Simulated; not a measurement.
# C₂H₅AlS: reading failed and doubtful runs

3 inputs were typed for C₂H₅AlS. Each is run as it stands; the log then has to tell whether the result can be used.

Program: an electronic-structure code, Gaussian basis. Level of theory: the settings change from run to run. These are calculated values, not measurements.

### 1 The molecule

The structure was relaxed beforehand with PBE0-D4 in a triple-zeta def2 set.

SMILES `C=[C]([AlH2])S`, 9 atoms, charge 0, spin multiplicity 1.

Atoms are counted from 1 here; the program's logs count them from 0.

Bond lengths: C1–C2 1.340 Å, C1–H5 1.086 Å, C1–H6 1.089 Å, C2–Al3 1.942 Å, C2–S4 1.757 Å, Al3–H7 1.584 Å, Al3–H8 1.587 Å, S4–H9 1.342 Å. Angles: C2–C1–H5 120.3°, C2–C1–H6 123.6°, H5–C1–H6 116.1°, C1–C2–Al3 118.3°, C1–C2–S4 120.0°, Al3–C2–S4 121.6°, C2–Al3–H7 118.1°, C2–Al3–H8 118.7°, H7–Al3–H8 123.3°, C2–S4–H9 97.6°.

Geometry (Å):

```xyz
9

C    -0.0520    1.2924   -0.8454
C    -0.3065    0.3286    0.0507
Al    0.8560   -1.2262    0.0876
S    -1.6650    0.4901    1.1530
H     0.7865    1.1970   -1.5285
H    -0.6476    2.1984   -0.9423
H     2.0573   -1.2825   -0.9431
H     0.5590   -2.3744    1.1423
H    -1.4993   -0.6696    1.8085
```

### 2 Input 1

Input file in.yaml:

```yaml
crystal:
  periodic: [false, false, false]
  atoms:
    - {symbol: C, position_ang: [-0.126511, 1.385425, -0.636908]}
    - {symbol: C, position_ang: [-0.366117, 0.384813, -0.030292]}
    - {symbol: Al, position_ang: [0.884206, -1.289091, -0.039073]}
    - {symbol: S, position_ang: [-1.769135, 0.476657, 1.317631]}
    - {symbol: H, position_ang: [0.775718, 1.294576, -1.377284]}
    - {symbol: H, position_ang: [-0.548904, 2.153838, -0.952404]}
    - {symbol: H, position_ang: [2.159358, -1.245208, -0.942679]}
    - {symbol: H, position_ang: [0.655306, -2.290804, 1.104460]}
    - {symbol: H, position_ang: [-1.454556, -0.589058, 1.686648]}
basis:
  gaussian: {orbitals: def2-mTZVPP, nuclear_model: gaussian}
hamiltonian: {xc: {name: LC-wPBE}}
accuracy: high
relax: {f_tol: 0.0001, max_steps: 2}
```

Command:

```bash
$ dft run in.yaml --threads 2 --pin off --events-out ev --progress --plain --max-ram 4352MiB
```

What it wrote:

```text
Functional definition: LC-wPBE
  name "LC-wPBE"
  cite "Vydrov & Scuseria, J. Chem. Phys. 125, 234109 (2006) doi:10.1063/1.2409292"
  cite "Heyd & Scuseria, J. Chem. Phys. 120, 7274 (2004) doi:10.1063/1.1668634"
  cite "Ernzerhof & Perdew, J. Chem. Phys. 109, 3313 (1998) doi:10.1063/1.476928"
  cite "Perdew, Burke & Ernzerhof, Phys. Rev. Lett. 77, 3865 (1996) doi:10.1103/PhysRevLett.77.3865"
  parent pbe
  parameter omega = 0.4/bohr
  exchange = pbe_x_sr(omega) + exact_x_lr(omega)
  correlation = pbe_c
2532 factors; integrals over basis functions are off by at most 2.3e-9 eV
662 factors; integrals over basis functions are off by at most 9.4e-10 eV
mean field evaluation 1: about -19573.9705 eV, gradient 4.0e1 eV
mean field evaluation 2: about -19575.6163 eV, gradient 3.0e1 eV
mean field evaluation 4: about -19577.7688 eV, gradient 1.7e0 eV
mean field evaluation 8: about -19577.7783 eV, gradient 1.5e-1 eV
mean field evaluation 16: about -19577.7785 eV, gradient 8.0e-5 eV
mean field -19577.77848585 eV, -719.4700890602 hartree, gradient 8.3e-8 eV, S^2 0.000000; 0 other end points of the search recorded, 0 dependent functions left out
the calculation of the forces begins
reference -19577.77848585 eV, -719.4700890602 hartree; 23, 23 occupied and 89, 89 virtual orbitals, 2532 factors
relax step   1: F+E_penalty+E_count = -19577.77848585 eV  Δ(F+E_penalty+E_count) = +0.000e0 eV  max|allowed force component| = 9.477e0 eV/Å  Δτ_max = 0.0000 Å  (34 SCF iters, accepted)
these checks for a lower state are left out or cut short: starts, cluster_reference, orbital_swaps, neighbouring_geometries, increment
2533 factors; integrals over basis functions are off by at most 3.0e-9 eV
663 factors; integrals over basis functions are off by at most 1.4e-9 eV
mean field evaluation 32: about -19580.1990 eV, gradient 2.7e-7 eV
mean field -19580.19902535 eV, -719.5590422462 hartree, gradient 2.1e-8 eV, S^2 0.000000; 0 other end points of the search recorded, 0 dependent functions left out
the calculation of the forces begins
reference -19580.19902535 eV, -719.5590422462 hartree; 23, 23 occupied and 89, 89 virtual orbitals, 2533 factors
relax step   2: F+E_penalty+E_count = -19580.19902535 eV  Δ(F+E_penalty+E_count) = -2.421e0 eV  max|allowed force component| = 2.286e0 eV/Å  Δτ_max = 0.1908 Å  (48 SCF iters, accepted)
Error: geometry relaxation did not converge after 2 steps: max|allowed force component| = 2.29e0 eV/Å (threshold 1.0e-4). Raise `relax.max_steps` over both its present limit and 2, loosen `relax.f_tol`, or start from a geometry closer to equilibrium. Where this run's directory can be resumed (`checkpoint.write`), a resume goes on for up to `relax.max_steps` more
```

Run time: 14 s. Hardware: 2 threads of Arm Neoverse V2, shared host.

What is wrong: It stopped unconverged. The relaxation is allowed too few steps for its threshold. The start was also shaken off the relaxed geometry, so there is far to go. Its coordinates are also moved off the relaxed structure. Cure: raise relax.max_steps.

### 3 Input 2

Input file in.yaml:

```yaml
crystal:
  periodic: [false, false, false]
  atoms:
    - {symbol: C, position_ang: [-0.051968, 1.292425, -0.845419]}
    - {symbol: C, position_ang: [-0.306524, 0.328564, 0.050707]}
    - {symbol: Al, position_ang: [0.856025, -1.226152, 0.087578]}
    - {symbol: S, position_ang: [-1.664976, 0.490081, 1.152987]}
    - {symbol: H, position_ang: [0.786454, 1.196973, -1.528514]}
    - {symbol: H, position_ang: [-0.647630, 2.198371, -0.942270]}
    - {symbol: H, position_ang: [2.057318, -1.282522, -0.943087]}
    - {symbol: H, position_ang: [0.558980, -2.374388, 1.142275]}
    - {symbol: H, position_ang: [-1.499280, -0.669552, 1.808543]}
basis:
  gaussian: {orbitals: STO-3G}
magnetization: {spin_polarized: true, initial_magnetization: 4}
hamiltonian: {xc: {name: PBE0}, dispersion: d3bjatm}
output: {forces: true}
```

Launched as before.

What it wrote, shortened:

```text
Functional definition: PBE0
  name "PBE0"
  cite "Adamo & Barone, J. Chem. Phys. 110, 6158 (1999) doi:10.1063/1.478522"
  cite "Perdew, Burke & Ernzerhof, Phys. Rev. Lett. 77, 3865 (1996) doi:10.1103/PhysRevLett.77.3865"
  parent pbe
[...]
395 factors; integrals over basis functions are off by at most 3.4e-5 eV
[...]
mean field -19339.98330885 eV, -710.7312774889 hartree, gradient 2.9e-5 eV, S^2 6.005720; 5 other end points of the search recorded, 0 dependent functions left out
[...]
reference -19339.98332523 eV, -710.7312780907 hartree; 25, 21 occupied and 8, 12 virtual orbitals, 395 factors
Total energy: -19340.16793985 eV, -710.7380625529 hartree
Atom 0 at    -0.051968     1.292425    -0.845419 Å, force     2.513761     7.522915    -7.463435 eV/Å
Atom 1 at    -0.306524     0.328564     0.050707 Å, force    -4.249290    -5.597861     7.674967 eV/Å
Atom 2 at     0.856025    -1.226152     0.087578 Å, force     2.701452    -3.889651     0.290687 eV/Å
Atom 3 at    -1.664976     0.490081     1.152987 Å, force     0.462714     0.215444    -0.560119 eV/Å
Atom 4 at     0.786454     1.196973    -1.528514 Å, force     0.127371     0.170928    -0.230113 eV/Å
Atom 5 at    -0.647630     2.198371    -0.942270 Å, force    -0.168975     0.114358     0.068147 eV/Å
Atom 6 at     2.057318    -1.282522    -0.943087 Å, force    -1.165558     0.666188     0.575700 eV/Å
Atom 7 at     0.558980    -2.374388     1.142275 Å, force    -0.308510     1.382522    -0.685677 eV/Å
Atom 8 at    -1.499280    -0.669552     1.808543 Å, force     0.087036    -0.584844     0.329844 eV/Å
Dipole moment:    -0.534057     0.375037     0.217299 e Å
```

Wall time 1.9 s (2 threads of Arm Neoverse V2, shared host).

**Diagnosis.** The run converged, but a converged run isn't a right one. The spin is set far too high for this molecule. It asks for 4 unpaired electrons; the ground state has 0. Its energy belongs to an excited spin state, not the ground state. Fix: set initial_magnetization back to that of the ground state.

### 4 Input 3

Input file in.yaml:

```yaml
crystal:
  periodic: [false, false, false]
  atoms:
    - {symbol: C, position_ang: [-0.051968, 1.292425, -0.845419]}
    - {symbol: C, position_ang: [-0.306524, 0.328564, 0.050707]}
    - {symbol: Al, position_ang: [0.856025, -1.226152, 0.087578]}
    - {symbol: S, position_ang: [-1.664976, 0.490081, 1.152987]}
    - {symbol: H, position_ang: [0.786454, 1.196973, -1.528514]}
    - {symbol: H, position_ang: [-0.647630, 2.198371, -0.942270]}
    - {symbol: H, position_ang: [2.057318, -1.282522, -0.943087]}
    - {symbol: H, position_ang: [0.558980, -2.374388, 1.142275]}
    - {symbol: H, position_ang: [-1.499280, -0.669552, 1.808543]}
basis:
  gaussian: {orbitals: STO-3G}
magnetization: {spin_polarized: true, initial_magnetization: 1}
hamiltonian: {xc: {name: SVWN5}}
accuracy: high
scf: {lower_state_search: full}
output: {forces: true}
```

Launched as before.

What it wrote:

```text
Error: a molecule whose nuclei and cores have a total charge of 46 cannot have a net charge of 0 together with 1 unpaired electrons
```

Run time: 0.05 s. Hardware: 2 threads of Arm Neoverse V2, shared host.

What is wrong: The program refused the input. The number of unpaired electrons doesn't fit the electron count. Fix: make charge and initial_magnetization agree: an even electron count takes an even number of unpaired electrons.

### 5 Summary

| input | level | ended | cause | time |
| --- | --- | --- | --- | --- |
| 1 | LC-wPBE/def2-mTZVPP | not converged | the relaxation is allowed too few steps for its threshold | 14 s |
| 2 | PBE0/STO-3G | converged | the spin is set far too high for this molecule | 1.9 s |
| 3 | SVWN5/STO-3G | refused | the number of unpaired electrons doesn't fit the electron count | 0.05 s |

In words: 1 not converged, 1 converged, 1 refused. A refusal costs next to no computing time. The dangerous case is the input that converges on a wrong geometry, charge, spin, basis or grid: often only a look at the input shows it.
